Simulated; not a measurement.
# PaO3 (I4/mmm): response to moved atoms and strain

How does PaO3 (I4/mmm) push back when it is distorted? Each run changes the relaxed cell in one way.

Program: an electronic-structure code. Level of theory: DFT LDA, scalar-relativistic, plane waves, PAW. These are calculated values, not measurements.

2 further runs of the same task are left out: 2 set aside as unsound or not needed.

### Step 1. The starting structure

Symmetry: I4/mmm, No. 139, tetragonal system. Conventional cell: a = 3.641 Å, b = 3.641 Å, c = 5.907 Å, α = 90.00°, β = 90.00°, γ = 90.00°. O (site symmetry -4m2) has 8 O at 2.34 to 2.57 Å and 4 Pa at 2.34 Å as nearest neighbours. Around O (site symmetry 4/mmm) lie 8 O at 2.34 Å and 4 Pa at 2.57 Å. Around Pa (site symmetry 4/mmm) lie 12 O at 2.34 to 2.57 Å.

Coordinates:

```xyz
4
Lattice="-1.8206 1.8206 2.9536 1.8206 -1.8206 2.9536 1.8206 1.8206 -2.9536" Properties=species:S:1:pos:R:3 pbc="T T T"
O     0.0000    1.8206    1.4768
O     1.8206    0.0000    1.4768
O     0.0000    0.0000    2.9536
Pa    0.0000    0.0000    0.0000
```

An earlier run at LDA left this cell at 9.790 Å³/atom and 0.00 GPa (12×12×12 mesh).

The changes: atom 3 (O) moved 0.08 Å along z; strain e4 = +0.03, atoms carried along.

### Step 2. Atom 3 (O) moved 0.08 Å along z

Contents of input.yaml:

```yaml
crystal:
  lattice:
    - [-1.8205697338, 1.8205697338, 2.9536362831]
    - [1.8205697338, -1.8205697338, 2.9536362831]
    - [1.8205697338, 1.8205697338, -2.9536362831]
  atoms:
    - { symbol: O, position: [0.75, 0.25, 0.5] }
    - { symbol: O, position: [0.25, 0.75, 0.5] }
    - { symbol: O, position: [0.5135426289, 0.5135426289, 0.0] }
    - { symbol: Pa, position: [0.0, 0.0, 0.0] }
basis:
  ecutwfc: 420
  ecutrho_ratio: 4
kpoints:
  mp_grid: { grid: [12, 12, 12] }
hamiltonian:
  xc: lda
scf:
  occupations: { method: gaussian, width: 0.05 }
output:
  forces: true
  stress: true
  eigenvalues: true
  write_density: true
  write_potential: true
  elf: true
  volumetric_format: npy
```

Launch:

```bash
$ dft run input.yaml --threads 4 --pin off --max-ram 4096MiB --backend cpu --events-out ev --progress --plain --runs-dir out
```

Standard output:

```text
Warning: RAYON_NUM_THREADS=4 ignored (pool sized by the plan → 4); use --threads N
band count auto-derived: 25 (N_el = 31.0; filled up to band 16; 20 by the electrons, moments and atoms)
Engine: dft, x86_64-unknown-linux-gnu
Pseudopotentials: kind: paw
Pseudopotential: O, paw, valence charge 6, recommended cutoff 420 eV (normal), O.paw
Pseudopotential: Pa, paw, valence charge 13, recommended cutoff 420 eV (normal), Pa.paw
Functional definition: SPW92
  exchange = slater_x
  correlation = pw_c
Crystal: 4 atoms, lattice volume = 39.159 Å³
Basis set: ecut = 420 eV, 765 PW (Γ)
Bands: 25, of which v1, the nominal top of the filled ones, is band 16 counted from 1 (15 counted from 0)
Symmetry: 8 space group operations
Space group: I4mm (ITA 107), of the structure as read, at distance tolerance 3.4e-5 Å
k-points: 163 of 1728 (time reversal used)
Non-local potential: O, projectors of the file, l = 0: 2, l = 1: 2, l = 2: 1
Non-local potential: Pa, projectors of the file, l = 0: 3, l = 1: 2, l = 2: 2, l = 3: 3
PAW form: soft (Blöchl's): semilocal exchange-correlation on the pseudo side does not see the compensation charge
PAW frozen core: O, regenerated for the run's functional, and the local potential with it (the file was generated under x = pbe(κ = 0.804, μ = 0.2195149727645171), c = pbe(β = 0.06672455060314922))
PAW frozen core: Pa, regenerated for the run's functional, and the local potential with it (the file was generated under x = pbe(κ = 0.804, μ = 0.2195149727645171), c = pbe(β = 0.06672455060314922))
PAW one-centre angular grid: O, 110 points (default); XC on 64 Gauss nodes
PAW one-centre angular grid: Pa, 590 points (default); XC on 64 Gauss nodes
Initial density: superposition of atomic densities (neutral atoms: chi_scale 0, normalization atom), corrected by the library's trained network
Initial wavefunctions: pseudopotential atomic-orbital guess
Functional: x = slater, c = lda
SCF iter   1: F=—  HF=-14947.962279 eV  |F-HF|=—  |Δ(HF+E_count)|=         —  Δρ=5.25e-2  dr2=1.30e0  ethr=1.77e-3  ⟨swp⟩=6.0  Hψ=20055  notcnv=0
preconditioner: auto → Kerker (q_TF=auto, 2.624 Å⁻¹)  [metal: Δε(μ)=0.005 eV  Ē_g=12.214 eV  σ=0.050 eV  W_gap=0.06  n_scr=14 (ndim 8)  ℏωp=32.0 eV  f_vac=0.000  D(μ)=3.70/eV (n_scr^D=58)]
SCF iter   2: F=—  HF=-14947.841013 eV  |F-HF|=—  |Δ(HF+E_count)|=   1.21e-1  Δρ=2.51e-2  dr2=3.54e-1  ethr=1.77e-3  ⟨swp⟩=2.0  Hψ=5902  notcnv=0  defer=215
SCF iter   3: F=—  HF=-14947.795065 eV  |F-HF|=—  |Δ(HF+E_count)|=   4.59e-2  Δρ=5.56e-3  dr2=2.00e-2  ethr=1.14e-3  ⟨swp⟩=2.0  Hψ=4947  notcnv=0  defer=296
SCF iter   4: F=—  HF=-14947.790801 eV  |F-HF|=—  |Δ(HF+E_count)|=   4.26e-3  Δρ=6.41e-4  dr2=9.92e-5  ethr=6.45e-5  ⟨swp⟩=2.0  Hψ=4946  notcnv=0  defer=325
SCF iter   5: F=—  HF=-14947.790820 eV  |F-HF|=—  |Δ(HF+E_count)|=   1.88e-5  Δρ=1.38e-4  dr2=5.40e-6  ethr=3.20e-7  ⟨swp⟩=2.1  Hψ=5363  notcnv=0  defer=325
SCF iter   6: F=—  HF=-14947.790819 eV  |F-HF|=—  |Δ(HF+E_count)|=   1.01e-6  Δρ=3.32e-5  dr2=1.91e-7  ethr=1.74e-8  ⟨swp⟩=2.1  Hψ=6050  notcnv=0  defer=325
SCF iter   7: F=-14947.790819 eV  HF=-14947.790819 eV  |F-HF|=1.15e-8  |Δ(HF+E_count)|=   3.38e-8  Δρ=7.30e-6  dr2=1.53e-8  ethr=3.23e-10  ⟨swp⟩=13.1  Hψ=27915  notcnv=0
SCF 1 converged in 7 iterations: F = -14947.790819 eV  dr2 = 1.53e-8
SCF converged after 7 iterations
Free energy (F): -14947.790819 eV
Harris-Foulkes:  -14947.790819 eV  (|F-HF|=1.15e-8)
Internal energy: -14947.786862 eV  (E = F + TS)
E sigma→0 (E₀):  -14947.788840 eV
Entropy (-TS):   -0.003956 eV (-0.989 meV/atom)
Fermi energy:    16.062976 eV
--- Per-component energies (eV) ---
  E_band       = 160.738134
  E_kinetic    = 776.274744
  E_local      = -842.543459  (includes V_loc(G=0)·N_el)
  E_nonlocal   = 335.846567
  E_hartree    = 282.414520
  E_xc         = -456.335753
  E_vxc        = -464.455071  (∫ρ·V_xc dr)
  E_paw        = -12528.530752  (= ΣΔE_a)
  E_vpaw       = -209.219580  (= ΣTr[D̂ρ^β])
  E_aug_tail   = 0.007399  (compensation charges beyond the density's cutoff)
  E_ewald      = -2515.483089
  E_core_change = 0.562961  (= ΣΔE_core)
  E_smearing   = -0.003956  (= −TS)
  E_closure    = 0.000000  (closes the sum)
  Σ components = -14947.790819   (vs F -14947.790819, Δ=0.00e0)
--- Forces (eV/Å), atoms counted from 1 ---
  atom   1  O      0.00000000    -0.00000000     0.48845513
  atom   2  O     -0.00000000    -0.00000000     0.48845513
  atom   3  O     -0.00000000     0.00000000    -0.76904384
  atom   4  Pa     0.00000000     0.00000000    -0.20785676
  max |Σ_I F_I| component: 9.66e-6 eV/Å
--- Stress (GPa, compression-positive) ---
        0.466774       0.000000       0.000000
        0.000000       0.466774       0.000000
        0.000000      -0.000000      -0.220349
  P = ⅓ Tr σ = 0.2377 GPa (2.377 kbar)
--- Band table (eV; the first three rows and the last of 163) ---
  k-point 0: bands = ["-24.9131", "-3.1206", "-0.9570", "-0.7513", "-0.7513", "-0.6299", "1.1309", "10.2163", "10.2163", "10.3597", "11.4747", "12.1727", "12.1727", "16.4743", "16.5716", "16.5716", "18.5623", "18.7737", "18.7737", "19.2219", "19.6435", "19.8457", "19.8457", "19.8624", "21.3873"]
  k-point 1: bands = ["-24.9006", "-3.4307", "-0.9938", "-0.8400", "-0.7104", "-0.3203", "1.0641", "10.0264", "10.4152", "10.5025", "11.8640", "12.0578", "12.3751", "16.1910", "16.3789", "16.5312", "18.5664", "18.6226", "18.7379", "19.2303", "19.3763", "19.5980", "19.8307", "20.3736", "22.1306"]
  k-point 2: bands = ["-24.8664", "-3.9704", "-1.0952", "-1.0716", "-0.9192", "0.5297", "0.8613", "9.8650", "10.7647", "11.1162", "11.7203", "12.8051", "12.9258", "15.3223", "16.0741", "16.3876", "18.3402", "18.6029", "18.6526", "19.0663", "19.2630", "19.4338", "19.7971", "21.0342", "23.5729"]
  k-point 162: bands = ["-24.7901", "-5.2917", "-1.3307", "-1.3307", "-1.0916", "-0.7084", "3.4885", "12.1505", "12.1679", "12.1679", "12.7611", "13.9812", "13.9812", "14.6813", "14.6813", "14.8151", "17.9666", "18.5642", "19.0723", "19.0723", "19.9343", "19.9343", "20.3563", "21.2532", "22.0640"]
```

Run time: 16 s. Hardware: 4 threads of an x86-64 CPU, shared host; peak memory 0.51 GiB.

In short: volume 9.790 Å³/atom, pressure 0.24 GPa, no gap.

Forces on the atoms, as numbers:

```
atom  x (eV/Å)  y (eV/Å)  z (eV/Å)
  O1     0.000     0.000     0.488
  O2     0.000     0.000     0.488
  O3     0.000     0.000    -0.769
 Pa4     0.000     0.000    -0.208
```

Axes a, b and c in the maps are those of this run's conventional cell (a, b, c = 3.641, 3.641, 5.907 Å).

Density in a lattice plane of the grid's cell (edges 3.64 and 5.91 Å, at 0.000 of the third edge), which holds O and Pa.

Ten even steps from ' ' (0.13 e/Å³) to '@' (7.51 e/Å³):
```
::::::..              ..::::
::::....              ....::
....      ..::::::..      ..
          ::++##++::        
        ..--##@@##--..      
          ::++##++::        
            ::::::          
--::..                  ..::
%%**--                  --**
@@%%--..              ..--%%
++==::                  ::==
....                      ..
            ::::::          
          ::++##++::        
        ..--##@@##--..      
          ::++##++::        
....      ..::::::..      ..
::::....              ....::
::::::..              ..::::
::::::..              ..::::
```
Columns run along the first of these edges and rows up along the second, over one cell in 14 and 20 even steps from the bottom left corner. Atoms in the plane (fractional): O at (0.50, 0.75), O at (0.50, 0.25), O at (0.00, 0.51), Pa at (0.00, 0.00).

ELF in the same plane.

Ten even steps from ' ' (0.03) to '@' (0.82):
```
..--##@@++..........++@@##--
%%%%@@%%==--**##**--==%%@@%%
@@%%**====##@@@@@@%%====**%%
==--..::##@@%%##%%@@##::..--
      --%%@@**--**@@%%--    
::..  ..**@@%%##%%@@**..  ..
%%##==..::##@@@@@@##::..==##
@@@@%%==  ::++##++::  ==%%@@
++##@@##::  ......  ::##@@##
--**@@@@--          --@@@@**
##@@@@**::  ......  ::**@@@@
@@@@**::  --**##**--  ::**@@
++==::  --##@@@@@@##--  ::==
      ::##@@%%##%%@@##::    
      --%%@@**--**@@%%--    
==--::::##@@%%##%%@@##::::--
@@%%**====%%@@@@@@%%====**%%
%%%%@@%%----**##**----%%@@%%
..--##@@++..........++@@##--
    ++%%**..      ..**%%++  
```
Columns run along the first of these edges and rows up along the second, over one cell in 14 and 20 even steps from the bottom left corner. Atoms in the plane (fractional): O at (0.50, 0.75), O at (0.50, 0.25), O at (0.00, 0.51), Pa at (0.00, 0.00).

Both are smooth fields of the valence electrons: close to the nuclei they are not physical.

Maxima of ELF outside the ion cores: 0.84 in the shell around O, 0.6 Å from O.

### Step 3. Strain e4 = +0.03, atoms carried along

Contents of input.yaml:

```yaml
crystal:
  lattice:
    - [-1.8205697338, 1.864874278, 2.9809448291]
    - [1.8205697338, -1.7762651896, 2.9263277371]
    - [1.8205697338, 1.7762651896, -2.9263277371]
  atoms:
    - { symbol: O, position: [0.75, 0.25, 0.5] }
    - { symbol: O, position: [0.25, 0.75, 0.5] }
    - { symbol: O, position: [0.5, 0.5, 0.0] }
    - { symbol: Pa, position: [0.0, 0.0, 0.0] }
basis:
  ecutwfc: 420
  ecutrho_ratio: 4
kpoints:
  mp_grid: { grid: [12, 12, 12] }
hamiltonian:
  xc: lda
scf:
  occupations: { method: gaussian, width: 0.05 }
output:
  forces: true
  stress: true
  eigenvalues: true
```

Launch:

```bash
$ dft run input.yaml --threads 4 --pin off --max-ram 4096MiB --backend cpu --events-out ev --progress --plain --runs-dir out
```

Standard output:

```text
Warning: RAYON_NUM_THREADS=4 ignored (pool sized by the plan → 4); use --threads N
band count auto-derived: 25 (N_el = 31.0; filled up to band 16; 20 by the electrons, moments and atoms)
Engine: dft, x86_64-unknown-linux-gnu
Pseudopotentials: kind: paw
Pseudopotential: O, paw, valence charge 6, recommended cutoff 420 eV (normal), O.paw
Pseudopotential: Pa, paw, valence charge 13, recommended cutoff 420 eV (normal), Pa.paw
Functional definition: SPW92
  exchange = slater_x
  correlation = pw_c
Crystal: 4 atoms, lattice volume = 39.150 Å³
Basis set: ecut = 420 eV, 765 PW (Γ)
Bands: 25, of which v1, the nominal top of the filled ones, is band 16 counted from 1 (15 counted from 0)
Symmetry: 4 space group operations
Space group: C2/m (ITA 12), of the structure as read, at distance tolerance 3.4e-5 Å
k-points: 476 of 1728
Non-local potential: O, projectors of the file, l = 0: 2, l = 1: 2, l = 2: 1
Non-local potential: Pa, projectors of the file, l = 0: 3, l = 1: 2, l = 2: 2, l = 3: 3
PAW form: soft (Blöchl's): semilocal exchange-correlation on the pseudo side does not see the compensation charge
PAW frozen core: O, regenerated for the run's functional, and the local potential with it (the file was generated under x = pbe(κ = 0.804, μ = 0.2195149727645171), c = pbe(β = 0.06672455060314922))
PAW frozen core: Pa, regenerated for the run's functional, and the local potential with it (the file was generated under x = pbe(κ = 0.804, μ = 0.2195149727645171), c = pbe(β = 0.06672455060314922))
PAW one-centre angular grid: O, 110 points (default); XC on 64 Gauss nodes
PAW one-centre angular grid: Pa, 590 points (default); XC on 64 Gauss nodes
Initial density: superposition of atomic densities (neutral atoms: chi_scale 0, normalization atom), corrected by the library's trained network
Initial wavefunctions: pseudopotential atomic-orbital guess
Functional: x = slater, c = lda
SCF iter   1: F=—  HF=-14947.979044 eV  |F-HF|=—  |Δ(HF+E_count)|=         —  Δρ=5.21e-2  dr2=1.27e0  ethr=1.77e-3  ⟨swp⟩=6.0  Hψ=58356  notcnv=0
preconditioner: auto → Kerker (q_TF=auto, 2.624 Å⁻¹)  [metal: Δε(μ)=0.002 eV  Ē_g=12.220 eV  σ=0.050 eV  W_gap=0.02  n_scr=14 (ndim 8)  ℏωp=32.0 eV  f_vac=0.000  D(μ)=3.50/eV (n_scr^D=48)]
SCF iter   2: F=—  HF=-14947.859288 eV  |F-HF|=—  |Δ(HF+E_count)|=   1.20e-1  Δρ=2.48e-2  dr2=3.44e-1  ethr=1.77e-3  ⟨swp⟩=2.0  Hψ=17150  notcnv=0  defer=649
SCF iter   3: F=—  HF=-14947.814496 eV  |F-HF|=—  |Δ(HF+E_count)|=   4.48e-2  Δρ=5.50e-3  dr2=1.93e-2  ethr=1.11e-3  ⟨swp⟩=2.0  Hψ=14454  notcnv=0  defer=867
SCF iter   4: F=—  HF=-14947.810344 eV  |F-HF|=—  |Δ(HF+E_count)|=   4.15e-3  Δρ=6.41e-4  dr2=9.03e-5  ethr=6.22e-5  ⟨swp⟩=2.0  Hψ=14396  notcnv=0  defer=928
SCF iter   5: F=—  HF=-14947.810365 eV  |F-HF|=—  |Δ(HF+E_count)|=   2.08e-5  Δρ=1.47e-4  dr2=5.34e-6  ethr=2.91e-7  ⟨swp⟩=2.1  Hψ=15800  notcnv=0  defer=928
SCF iter   6: F=—  HF=-14947.810364 eV  |F-HF|=—  |Δ(HF+E_count)|=   1.22e-6  Δρ=2.78e-5  dr2=2.12e-7  ethr=1.72e-8  ⟨swp⟩=2.1  Hψ=17084  notcnv=0  defer=928
SCF iter   7: F=-14947.810364 eV  HF=-14947.810364 eV  |F-HF|=1.39e-9  |Δ(HF+E_count)|=   2.75e-8  Δρ=4.31e-6  dr2=4.09e-9  ethr=3.23e-10  ⟨swp⟩=9.4  Hψ=48601  notcnv=0
SCF 1 converged in 7 iterations: F = -14947.810364 eV  dr2 = 4.09e-9
SCF converged after 7 iterations
Free energy (F): -14947.810364 eV
Harris-Foulkes:  -14947.810364 eV  (|F-HF|=1.39e-9)
Internal energy: -14947.806216 eV  (E = F + TS)
E sigma→0 (E₀):  -14947.808290 eV
Entropy (-TS):   -0.004147 eV (-1.037 meV/atom)
Fermi energy:    16.067577 eV
--- Per-component energies (eV) ---
  E_band       = 160.836376
  E_kinetic    = 776.315436
  E_local      = -841.626769  (includes V_loc(G=0)·N_el)
  E_nonlocal   = 335.830941
  E_hartree    = 282.001181
  E_xc         = -456.349531
  E_vxc        = -464.472005  (∫ρ·V_xc dr)
  E_paw        = -12528.532245  (= ΣΔE_a)
  E_vpaw       = -209.221584  (= ΣTr[D̂ρ^β])
  E_aug_tail   = 0.007451  (compensation charges beyond the density's cutoff)
  E_ewald      = -2516.015642
  E_core_change = 0.562961  (= ΣΔE_core)
  E_smearing   = -0.004147  (= −TS)
  E_closure    = -0.000000  (closes the sum)
  Σ components = -14947.810364   (vs F -14947.810364, Δ=0.00e0)
--- Forces (eV/Å), atoms counted from 1 ---
  atom   1  O      0.00000000     0.01240699     0.01834230
  atom   2  O      0.00000000    -0.01240699    -0.01834230
  atom   3  O      0.00000000    -0.00000000     0.00000000
  atom   4  Pa     0.00000000     0.00000000     0.00000000
  max |Σ_I F_I| component: 1.73e-18 eV/Å
--- Stress (GPa, compression-positive) ---
        0.452228       0.000000      -0.000000
        0.000000      -0.005404      -3.071877
       -0.000000      -3.071874       0.426521
  P = ⅓ Tr σ = 0.2911 GPa (2.911 kbar)
--- Band table (eV; the first three rows and the last of 476) ---
  k-point 0: bands = ["-24.9106", "-3.1077", "-0.9774", "-0.9436", "-0.7470", "-0.4057", "1.1237", "10.2459", "10.2508", "10.3631", "11.4661", "12.1629", "12.1638", "16.3957", "16.5430", "16.6911", "18.5775", "18.7773", "18.7776", "19.2240", "19.6659", "19.7858", "19.8573", "19.8721", "21.3922"]
  k-point 1: bands = ["-24.8981", "-3.4229", "-0.9971", "-0.9750", "-0.6307", "-0.2414", "1.0591", "10.0418", "10.4674", "10.4831", "11.9223", "11.9990", "12.3668", "16.1343", "16.3946", "16.5797", "18.5806", "18.6220", "18.7417", "19.2204", "19.3880", "19.6037", "19.8494", "20.3411", "22.1399"]
  k-point 2: bands = ["-24.8638", "-3.9679", "-1.1695", "-1.0932", "-0.8227", "0.5514", "0.8627", "9.8621", "10.7844", "11.1210", "11.7415", "12.8069", "12.9207", "15.2874", "16.1068", "16.3840", "18.3429", "18.6125", "18.6568", "19.0540", "19.2803", "19.4360", "19.8146", "21.0104", "23.5892"]
  k-point 475: bands = ["-24.7867", "-5.2866", "-1.3285", "-1.3256", "-1.0896", "-0.7217", "3.4953", "12.1621", "12.1894", "12.1904", "12.7658", "13.9953", "13.9957", "14.5653", "14.6537", "14.9184", "17.9724", "18.5651", "19.0793", "19.0811", "19.9423", "19.9428", "20.3725", "21.2316", "22.0568"]
```

It took 19 s on 4 threads of an x86-64 CPU, shared host; peak memory 0.67 GiB.

This gives: volume 9.788 Å³/atom, pressure 0.29 GPa, a metal on this mesh.

Forces on the atoms, as numbers:

```
atom  x (eV/Å)  y (eV/Å)  z (eV/Å)
  O1     0.000     0.012     0.018
  O2     0.000    -0.012    -0.018
```

### Step 4. The distortions side by side

| change | change of free energy (meV/atom) | largest force (eV/Å) | largest change of stress (GPa) |
| --- | --- | --- | --- |
| atom 3 (O) moved 0.08 Å along z | 7.75 | 0.769 | 0.44 |
| strain e4 = +0.03, atoms carried along | 2.86 | 0.022 | 3.07 |

Moving atom 3 by 0.08 Å meets a restoring force of 0.769 eV/Å along the move, a force constant of about 9.6 eV/Å². The strain e4 = +0.03 changes that stress component by -3.07 GPa (compression positive), a ratio of 102 GPa; that is a secant over a finite strain with the atoms carried along, not the elastic constant. No change lowers the energy by more than 0.5 meV/atom; other distortions weren't tried. Spin–orbit coupling is left out, though the cell holds Pa; in elements this heavy it can shift levels and gaps by tenths of an eV. Spin polarisation wasn't allowed in this run.
